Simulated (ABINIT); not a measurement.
Wanted: the native input for an ABINIT 10.8.3 (patched build) run.

| Quantity | Value |
| --- | --- |
| Task | relaxation of cell and atoms |
| Functional | LDA |
| Potentials or basis | JTH PAW LDA v2.0 |
| Cutoff | 707 eV |
| k mesh | 8 × 8 × 8 |
| Occupations | fermi-dirac, width 0.05 eV |
| Spin | no spin polarisation |
| Cell freedom (optcell) | 2 |
| Cutoff smearing ecutsm (Ha) | 0.5 |
| Optimiser (ionmov) | 2 |
| Force stop (Ha/bohr) | 5e-05 |
| Fine-grid cutoff | 1306.15 eV |

Crystal: HfTaN2.

```
Ta Hf N
1.0
     1.58632    0.91586    5.13439
    -1.58632    0.91586    5.13439
     0.00000   -1.83172    5.13439
Ta Hf N
1 1 2
Direct
  0.50000 0.50000 0.50000
  0.00000 0.00000 0.00000
  0.74970 0.74970 0.74970
  0.25030 0.25030 0.25030
```

The cell comes from a database or a generator and needn't be the stable form of this composition.

One way to write it, as run:

run.abi

```
# Pseudopotentials
pp_dirpath "./"
pseudos "Ta.LDA_PW-JTH.xml, Hf.LDA_PW-JTH.xml, N.LDA_PW-JTH.xml"

# Structure
acell 3*1.0 Angstrom
rprim
     1.5863159867     0.9158599620     5.1343890851
    -1.5863159867     0.9158599620     5.1343890851
     0.0000000000    -1.8317199239     5.1343890851
ntypat 3
znucl 73 72 7
natom 4
typat 1 2 3 3
xred
     0.5000000000     0.5000000000     0.5000000000
     0.0000000000     0.0000000000     0.0000000000
     0.7497020000     0.7497020000     0.7497020000
     0.2502980000     0.2502980000     0.2502980000
chkprim 0
chksymtnons 0
tolsym 1.0e-6

# Plane-wave basis
ecut 707.496042 eV
pawecutdg 48.0

# k points
kptopt 1
ngkpt 8 8 8
nshiftk 1
shiftk 0.0 0.0 0.0

# Exchange and correlation
ixc 7

# Bands and occupations
nband 22
occopt 3
tsmear 0.05 eV

# SCF cycle
nstep 100
tolvrs 1.0e-9

# Output
iomode 3
prtwf 0
prtden 0
prteig 0
prtebands 0
enunit 2

# Relaxation
ionmov 2
ntime 60
tolmxf 5.0e-5
optcell 2
dilatmx 1.08
ecutsm 0.5
```

Potentials or basis: JTH PAW LDA v2.0.

Command:

```console
$ mpirun --bind-to none -np 4 abinit run.abi > log 2>&1
```

It gave:

```json
{
 "Relaxed volume": "10.63 Å³/atom",
 "Relaxed cell": "a = 5.390 Å, b = 5.390 Å, c = 5.390 Å, α = 33.51°, β = 33.51°, γ = 33.51°",
 "Space group after relaxing (to 0.05 Å)": "R-3m (No. 166)",
 "Energy gained by relaxing": "30.3 meV/atom",
 "Ionic steps": "10",
 "Pressure after relaxing": "0.0 GPa",
 "Band gap on the k mesh": "none (metal or under the smearing width)",
 "Valence electrons inside the program's atomic spheres": "Ta 10.79; Hf 9.84; N 2.58"
}
```

Wall time 11 min on 4 MPI ranks on Arm Neoverse V2, with other jobs on the host, peak memory 0.92 GiB a rank.
